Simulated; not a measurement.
# GeNH2 (quartet): SPW92, PBE, r2SCAN over a scan of the distance Ge1–N2, cc-pVDZ, part 2 of 3

Gaussian basis; cc-pVDZ, all electrons in the functionals. Earlier steps stand in the parts before.

## (13) PBE, 1.565 Å

in.yaml

```yaml
crystal:
  periodic: [false, false, false]
  atoms:
    - {symbol: Ge, position_ang: [0.000033, 0.037670, 0.260403]}
    - {symbol: N, position_ang: [-0.062123, -0.137521, -1.293518]}
    - {symbol: H, position_ang: [0.281970, -1.325033, 0.960449]}
    - {symbol: H, position_ang: [0.578903, 0.521258, -1.751900]}
basis:
  gaussian: {orbitals: cc-pVDZ}
magnetization: {spin_polarized: true, initial_magnetization: 3}
hamiltonian: {xc: {name: PBE}}
output: {orbitals: {seedname: orbitals}}
```

The run is started by

```bash
$ dft run in.yaml --threads 1 --pin off --events-out ev --progress --plain --max-ram 2393MiB
```

Standard output, shortened:

```text
Functional definition: PBE
  name "PBE"
  cite "Perdew, Burke & Ernzerhof, Phys. Rev. Lett. 77, 3865 (1996) doi:10.1103/PhysRevLett.77.3865"
  parent pbe
[...]
554 factors; integrals over basis functions are off by at most 1.0e-3 eV
[...]
mean field -58022.92281423 eV, -2132.3030840732 hartree, gradient 5.9e-5 eV, S^2 3.753183; 3 other end points of the search recorded, 0 dependent functions left out
reference -58022.92284362 eV, -2132.3030851533 hartree; 22, 19 occupied and 29, 32 virtual orbitals, 554 factors
Total energy: -58022.92284362 eV, -2132.3030851533 hartree
```

Run time: 1.9 s. Hardware: 1 thread of Arm Neoverse V1, shared host.

From the report: ⟨S²⟩ of the determinant 3.753 (pure quartet: 3.75).

## (14) PBE, 1.737 Å

in.yaml

```yaml
crystal:
  periodic: [false, false, false]
  atoms:
    - {symbol: Ge, position_ang: [0.001190, 0.040931, 0.289324]}
    - {symbol: N, position_ang: [-0.067798, -0.153515, -1.435379]}
    - {symbol: H, position_ang: [0.283127, -1.321772, 0.989370]}
    - {symbol: H, position_ang: [0.573228, 0.505264, -1.893761]}
basis:
  gaussian: {orbitals: cc-pVDZ}
magnetization: {spin_polarized: true, initial_magnetization: 3}
hamiltonian: {xc: {name: PBE}}
output: {orbitals: {seedname: orbitals}}
```

The command is unchanged.

Standard output, shortened:

```text
Functional definition: PBE
  name "PBE"
  cite "Perdew, Burke & Ernzerhof, Phys. Rev. Lett. 77, 3865 (1996) doi:10.1103/PhysRevLett.77.3865"
  parent pbe
[...]
551 factors; integrals over basis functions are off by at most 1.1e-3 eV
[...]
mean field -58024.56512832 eV, -2132.3634380027 hartree, gradient 1.9e-5 eV, S^2 3.753460; 0 other end points of the search recorded, 0 dependent functions left out
reference -58024.56515777 eV, -2132.3634390851 hartree; 22, 19 occupied and 29, 32 virtual orbitals, 551 factors
Total energy: -58024.56515777 eV, -2132.3634390851 hartree
```

It took 1.7 s on 1 thread of Arm Neoverse V1, shared host.

From the report: ⟨S²⟩ of the determinant 3.753 (pure quartet: 3.75).

## (15) PBE, 1.931 Å

in.yaml

```yaml
crystal:
  periodic: [false, false, false]
  atoms:
    - {symbol: Ge, position_ang: [0.002496, 0.044611, 0.321966]}
    - {symbol: N, position_ang: [-0.074202, -0.171566, -1.595492]}
    - {symbol: H, position_ang: [0.284433, -1.318092, 1.022012]}
    - {symbol: H, position_ang: [0.566824, 0.487213, -2.053874]}
basis:
  gaussian: {orbitals: cc-pVDZ}
magnetization: {spin_polarized: true, initial_magnetization: 3}
hamiltonian: {xc: {name: PBE}}
output: {orbitals: {seedname: orbitals}}
```

Same command.

Standard output, shortened:

```text
Functional definition: PBE
  name "PBE"
  cite "Perdew, Burke & Ernzerhof, Phys. Rev. Lett. 77, 3865 (1996) doi:10.1103/PhysRevLett.77.3865"
  parent pbe
[...]
551 factors; integrals over basis functions are off by at most 1.1e-3 eV
[...]
mean field -58025.08668818 eV, -2132.3826049741 hartree, gradient 2.3e-5 eV, S^2 3.754358; 0 other end points of the search recorded, 0 dependent functions left out
reference -58025.08671785 eV, -2132.3826060646 hartree; 22, 19 occupied and 29, 32 virtual orbitals, 551 factors
Total energy: -58025.08671785 eV, -2132.3826060646 hartree
```

Run time: 1.5 s. Hardware: 1 thread of Arm Neoverse V1, shared host.

From the report: ⟨S²⟩ of the determinant 3.754 (pure quartet: 3.75).

## (16) PBE, 2.073 Å

in.yaml

```yaml
crystal:
  periodic: [false, false, false]
  atoms:
    - {symbol: Ge, position_ang: [0.003450, 0.047301, 0.345821]}
    - {symbol: N, position_ang: [-0.078882, -0.184758, -1.712503]}
    - {symbol: H, position_ang: [0.285387, -1.315402, 1.045867]}
    - {symbol: H, position_ang: [0.562144, 0.474021, -2.170885]}
basis:
  gaussian: {orbitals: cc-pVDZ}
magnetization: {spin_polarized: true, initial_magnetization: 3}
hamiltonian: {xc: {name: PBE}}
output: {orbitals: {seedname: orbitals}}
```

The command is unchanged.

Standard output, shortened:

```text
Functional definition: PBE
  name "PBE"
  cite "Perdew, Burke & Ernzerhof, Phys. Rev. Lett. 77, 3865 (1996) doi:10.1103/PhysRevLett.77.3865"
  parent pbe
[...]
551 factors; integrals over basis functions are off by at most 1.1e-3 eV
[...]
mean field -58025.05634727 eV, -2132.3814899665 hartree, gradient 2.5e-5 eV, S^2 3.755802; 0 other end points of the search recorded, 0 dependent functions left out
reference -58025.05637683 eV, -2132.3814910527 hartree; 22, 19 occupied and 29, 32 virtual orbitals, 551 factors
Total energy: -58025.05637683 eV, -2132.3814910527 hartree
```

Wall time 1.5 s (1 thread of Arm Neoverse V1, shared host).

From the report: ⟨S²⟩ of the determinant 3.756 (pure quartet: 3.75).

From 1.931 Å: +0.030 eV.

## (17) PBE, 2.397 Å

in.yaml

```yaml
crystal:
  periodic: [false, false, false]
  atoms:
    - {symbol: Ge, position_ang: [0.005629, 0.053443, 0.400301]}
    - {symbol: N, position_ang: [-0.089571, -0.214885, -1.979730]}
    - {symbol: H, position_ang: [0.287566, -1.309260, 1.100347]}
    - {symbol: H, position_ang: [0.551455, 0.443894, -2.438112]}
basis:
  gaussian: {orbitals: cc-pVDZ}
magnetization: {spin_polarized: true, initial_magnetization: 3}
hamiltonian: {xc: {name: PBE}}
output: {orbitals: {seedname: orbitals}}
```

Launched as before.

Standard output, shortened:

```text
Functional definition: PBE
  name "PBE"
  cite "Perdew, Burke & Ernzerhof, Phys. Rev. Lett. 77, 3865 (1996) doi:10.1103/PhysRevLett.77.3865"
  parent pbe
[...]
551 factors; integrals over basis functions are off by at most 1.1e-3 eV
[...]
mean field -58024.58498593 eV, -2132.3641677568 hartree, gradient 6.4e-5 eV, S^2 3.763097; 2 other end points of the search recorded, 0 dependent functions left out
reference -58024.58501587 eV, -2132.3641688570 hartree; 22, 19 occupied and 29, 32 virtual orbitals, 551 factors
Total energy: -58024.58501587 eV, -2132.3641688570 hartree
```

It took 1.9 s on 1 thread of Arm Neoverse V1, shared host.

From the report: ⟨S²⟩ of the determinant 3.763 (pure quartet: 3.75).

From 1.931 Å: +0.502 eV.

## (18) PBE, 2.629 Å

in.yaml

```yaml
crystal:
  periodic: [false, false, false]
  atoms:
    - {symbol: Ge, position_ang: [0.007190, 0.057841, 0.439311]}
    - {symbol: N, position_ang: [-0.097225, -0.236458, -2.171077]}
    - {symbol: H, position_ang: [0.289127, -1.304862, 1.139357]}
    - {symbol: H, position_ang: [0.543801, 0.422321, -2.629459]}
basis:
  gaussian: {orbitals: cc-pVDZ}
magnetization: {spin_polarized: true, initial_magnetization: 3}
hamiltonian: {xc: {name: PBE}}
output: {orbitals: {seedname: orbitals}}
```

Same command.

Standard output, shortened:

```text
Functional definition: PBE
  name "PBE"
  cite "Perdew, Burke & Ernzerhof, Phys. Rev. Lett. 77, 3865 (1996) doi:10.1103/PhysRevLett.77.3865"
  parent pbe
[...]
551 factors; integrals over basis functions are off by at most 1.1e-3 eV
[...]
mean field -58024.24457053 eV, -2132.3516577215 hartree, gradient 2.3e-5 eV, S^2 3.768195; 3 other end points of the search recorded, 0 dependent functions left out
reference -58024.24460040 eV, -2132.3516588192 hartree; 22, 19 occupied and 29, 32 virtual orbitals, 551 factors
Total energy: -58024.24460040 eV, -2132.3516588192 hartree
```

Run time: 2.3 s. Hardware: 1 thread of Arm Neoverse V1, shared host.

From the report: ⟨S²⟩ of the determinant 3.768 (pure quartet: 3.75).

From 1.931 Å: +0.842 eV.

## (19) PBE, 3.161 Å

in.yaml

```yaml
crystal:
  periodic: [false, false, false]
  atoms:
    - {symbol: Ge, position_ang: [0.010768, 0.067926, 0.528765]}
    - {symbol: N, position_ang: [-0.114776, -0.285927, -2.609857]}
    - {symbol: H, position_ang: [0.292705, -1.294777, 1.228811]}
    - {symbol: H, position_ang: [0.526250, 0.372852, -3.068239]}
basis:
  gaussian: {orbitals: cc-pVDZ}
magnetization: {spin_polarized: true, initial_magnetization: 3}
hamiltonian: {xc: {name: PBE}}
output: {orbitals: {seedname: orbitals}}
```

Launched as before.

Standard output, shortened:

```text
Functional definition: PBE
  name "PBE"
  cite "Perdew, Burke & Ernzerhof, Phys. Rev. Lett. 77, 3865 (1996) doi:10.1103/PhysRevLett.77.3865"
  parent pbe
[...]
551 factors; integrals over basis functions are off by at most 1.2e-3 eV
[...]
mean field -58023.81213355 eV, -2132.3357659556 hartree, gradient 8.2e-6 eV, S^2 3.761908; 6 other end points of the search recorded, 0 dependent functions left out
reference -58023.81216360 eV, -2132.3357670598 hartree; 22, 19 occupied and 29, 32 virtual orbitals, 551 factors
Total energy: -58023.81216360 eV, -2132.3357670598 hartree
```

Wall time 3.1 s (1 thread of Arm Neoverse V1, shared host).

From the report: ⟨S²⟩ of the determinant 3.762 (pure quartet: 3.75).

From 1.931 Å: +1.275 eV.

## (20) PBE, 3.607 Å

in.yaml

```yaml
crystal:
  periodic: [false, false, false]
  atoms:
    - {symbol: Ge, position_ang: [0.013768, 0.076381, 0.603759]}
    - {symbol: N, position_ang: [-0.129490, -0.327399, -2.977706]}
    - {symbol: H, position_ang: [0.295705, -1.286322, 1.303805]}
    - {symbol: H, position_ang: [0.511536, 0.331380, -3.436088]}
basis:
  gaussian: {orbitals: cc-pVDZ}
magnetization: {spin_polarized: true, initial_magnetization: 3}
hamiltonian: {xc: {name: PBE}}
output: {orbitals: {seedname: orbitals}}
```

Same command.

Standard output, shortened:

```text
Functional definition: PBE
  name "PBE"
  cite "Perdew, Burke & Ernzerhof, Phys. Rev. Lett. 77, 3865 (1996) doi:10.1103/PhysRevLett.77.3865"
  parent pbe
[...]
553 factors; integrals over basis functions are off by at most 1.2e-3 eV
[...]
mean field -58023.67463086 eV, -2132.3307128247 hartree, gradient 3.9e-6 eV, S^2 3.757452; 5 other end points of the search recorded, 0 dependent functions left out
reference -58023.67466232 eV, -2132.3307139809 hartree; 22, 19 occupied and 29, 32 virtual orbitals, 553 factors
Total energy: -58023.67466232 eV, -2132.3307139809 hartree
```

Run time: 3.9 s. Hardware: 1 thread of Arm Neoverse V1, shared host.

From the report: ⟨S²⟩ of the determinant 3.757 (pure quartet: 3.75).

From 1.931 Å: +1.412 eV.

## (21) PBE, 4.266 Å

in.yaml

```yaml
crystal:
  periodic: [false, false, false]
  atoms:
    - {symbol: Ge, position_ang: [0.018200, 0.088874, 0.714568]}
    - {symbol: N, position_ang: [-0.151231, -0.388677, -3.521231]}
    - {symbol: H, position_ang: [0.300137, -1.273829, 1.414614]}
    - {symbol: H, position_ang: [0.489795, 0.270102, -3.979613]}
basis:
  gaussian: {orbitals: cc-pVDZ}
magnetization: {spin_polarized: true, initial_magnetization: 3}
hamiltonian: {xc: {name: PBE}}
output: {orbitals: {seedname: orbitals}}
```

Same command.

Standard output, shortened:

```text
Functional definition: PBE
  name "PBE"
  cite "Perdew, Burke & Ernzerhof, Phys. Rev. Lett. 77, 3865 (1996) doi:10.1103/PhysRevLett.77.3865"
  parent pbe
[...]
552 factors; integrals over basis functions are off by at most 1.2e-3 eV
[...]
mean field -58023.59105359 eV, -2132.3276414167 hartree, gradient 3.7e-6 eV, S^2 3.756539; 4 other end points of the search recorded, 0 dependent functions left out
reference -58023.59108675 eV, -2132.3276426353 hartree; 22, 19 occupied and 29, 32 virtual orbitals, 552 factors
Total energy: -58023.59108675 eV, -2132.3276426353 hartree
```

Wall time 4 s (1 thread of Arm Neoverse V1, shared host).

From the report: ⟨S²⟩ of the determinant 3.757 (pure quartet: 3.75).

From 1.931 Å: +1.496 eV.

## (22) PBE, 5.145 Å

in.yaml

```yaml
crystal:
  periodic: [false, false, false]
  atoms:
    - {symbol: Ge, position_ang: [-0.128570, 0.463955, 2.493872]}
    - {symbol: N, position_ang: [-0.332912, -0.111993, -2.614704]}
    - {symbol: H, position_ang: [0.153367, -0.898748, 3.193918]}
    - {symbol: H, position_ang: [0.308114, 0.546786, -3.073086]}
basis:
  gaussian: {orbitals: cc-pVDZ}
magnetization: {spin_polarized: true, initial_magnetization: 3}
hamiltonian: {xc: {name: PBE}}
output: {orbitals: {seedname: orbitals}}
```

Launched as before.

Standard output, shortened:

```text
Functional definition: PBE
  name "PBE"
  cite "Perdew, Burke & Ernzerhof, Phys. Rev. Lett. 77, 3865 (1996) doi:10.1103/PhysRevLett.77.3865"
  parent pbe
[...]
551 factors; integrals over basis functions are off by at most 1.2e-3 eV
[...]
mean field -58023.55344421 eV, -2132.3262592978 hartree, gradient 2.1e-6 eV, S^2 3.756475; 4 other end points of the search recorded, 0 dependent functions left out
reference -58023.55347789 eV, -2132.3262605355 hartree; 22, 19 occupied and 29, 32 virtual orbitals, 551 factors
Total energy: -58023.55347789 eV, -2132.3262605355 hartree
```

Run time: 5.5 s. Hardware: 1 thread of Arm Neoverse V1, shared host.

From the report: ⟨S²⟩ of the determinant 3.756 (pure quartet: 3.75).

From 1.931 Å: +1.533 eV.

## (23) PBE, 6.631 Å

in.yaml

```yaml
crystal:
  periodic: [false, false, false]
  atoms:
    - {symbol: Ge, position_ang: [-0.099060, 0.547129, 3.231612]}
    - {symbol: N, position_ang: [-0.362421, -0.195167, -3.352444]}
    - {symbol: H, position_ang: [0.182877, -0.815574, 3.931658]}
    - {symbol: H, position_ang: [0.278605, 0.463612, -3.810826]}
basis:
  gaussian: {orbitals: cc-pVDZ}
magnetization: {spin_polarized: true, initial_magnetization: 3}
hamiltonian: {xc: {name: PBE}}
output: {orbitals: {seedname: orbitals}}
```

Same command.

Standard output, shortened:

```text
Functional definition: PBE
  name "PBE"
  cite "Perdew, Burke & Ernzerhof, Phys. Rev. Lett. 77, 3865 (1996) doi:10.1103/PhysRevLett.77.3865"
  parent pbe
[...]
551 factors; integrals over basis functions are off by at most 1.2e-3 eV
[...]
mean field -58023.54215354 eV, -2132.3258443730 hartree, gradient 8.8e-6 eV, S^2 3.756471; 3 other end points of the search recorded, 0 dependent functions left out
reference -58023.54219053 eV, -2132.3258457325 hartree; 22, 19 occupied and 29, 32 virtual orbitals, 551 factors
Total energy: -58023.54219053 eV, -2132.3258457325 hartree
```

Wall time 4.2 s (1 thread of Arm Neoverse V1, shared host).

From the report: ⟨S²⟩ of the determinant 3.756 (pure quartet: 3.75).

From 1.931 Å: +1.545 eV.

## (24) r2SCAN, 1.565 Å

in.yaml

```yaml
crystal:
  periodic: [false, false, false]
  atoms:
    - {symbol: Ge, position_ang: [0.000033, 0.037670, 0.260403]}
    - {symbol: N, position_ang: [-0.062123, -0.137521, -1.293518]}
    - {symbol: H, position_ang: [0.281970, -1.325033, 0.960449]}
    - {symbol: H, position_ang: [0.578903, 0.521258, -1.751900]}
basis:
  gaussian: {orbitals: cc-pVDZ}
magnetization: {spin_polarized: true, initial_magnetization: 3}
hamiltonian: {xc: {name: r2SCAN}}
```

Launched as before.

Standard output, shortened:

```text
Functional definition: r2SCAN
  name "r2SCAN"
  cite "Furness, Kaplan, Ning, Perdew & Sun, J. Phys. Chem. Lett. 11, 8208 (2020) doi:10.1021/acs.jpclett.0c02405"
  cite "Furness, Kaplan, Ning, Perdew & Sun, J. Phys. Chem. Lett. 11, 9248 (2020) doi:10.1021/acs.jpclett.0c03077"
  parent r2scan
[...]
554 factors; integrals over basis functions are off by at most 1.0e-3 eV
[...]
mean field -58032.46300414 eV, -2132.6536795861 hartree, gradient 2.3e-5 eV, S^2 3.757083; 2 other end points of the search recorded, 0 dependent functions left out
reference -58032.46301355 eV, -2132.6536799318 hartree; 22, 19 occupied and 29, 32 virtual orbitals, 554 factors
Total energy: -58032.46301355 eV, -2132.6536799318 hartree
```

Wall time 4.5 s (1 thread of Arm Neoverse V1, shared host).

From the report: ⟨S²⟩ of the determinant 3.757 (pure quartet: 3.75).

## (25) r2SCAN, 1.737 Å

in.yaml

```yaml
crystal:
  periodic: [false, false, false]
  atoms:
    - {symbol: Ge, position_ang: [0.001190, 0.040931, 0.289324]}
    - {symbol: N, position_ang: [-0.067798, -0.153515, -1.435379]}
    - {symbol: H, position_ang: [0.283127, -1.321772, 0.989370]}
    - {symbol: H, position_ang: [0.573228, 0.505264, -1.893761]}
basis:
  gaussian: {orbitals: cc-pVDZ}
magnetization: {spin_polarized: true, initial_magnetization: 3}
hamiltonian: {xc: {name: r2SCAN}}
```

Launched as before.

Standard output, shortened:

```text
Functional definition: r2SCAN
  name "r2SCAN"
  cite "Furness, Kaplan, Ning, Perdew & Sun, J. Phys. Chem. Lett. 11, 8208 (2020) doi:10.1021/acs.jpclett.0c02405"
  cite "Furness, Kaplan, Ning, Perdew & Sun, J. Phys. Chem. Lett. 11, 9248 (2020) doi:10.1021/acs.jpclett.0c03077"
  parent r2scan
[...]
551 factors; integrals over basis functions are off by at most 1.1e-3 eV
[...]
mean field -58034.06647805 eV, -2132.7126061652 hartree, gradient 3.2e-5 eV, S^2 3.757833; 2 other end points of the search recorded, 0 dependent functions left out
reference -58034.06648745 eV, -2132.7126065109 hartree; 22, 19 occupied and 29, 32 virtual orbitals, 551 factors
Total energy: -58034.06648745 eV, -2132.7126065109 hartree
```

Run time: 4.6 s. Hardware: 1 thread of Arm Neoverse V1, shared host.

From the report: ⟨S²⟩ of the determinant 3.758 (pure quartet: 3.75).

(Part 2 of 3 ends here.)
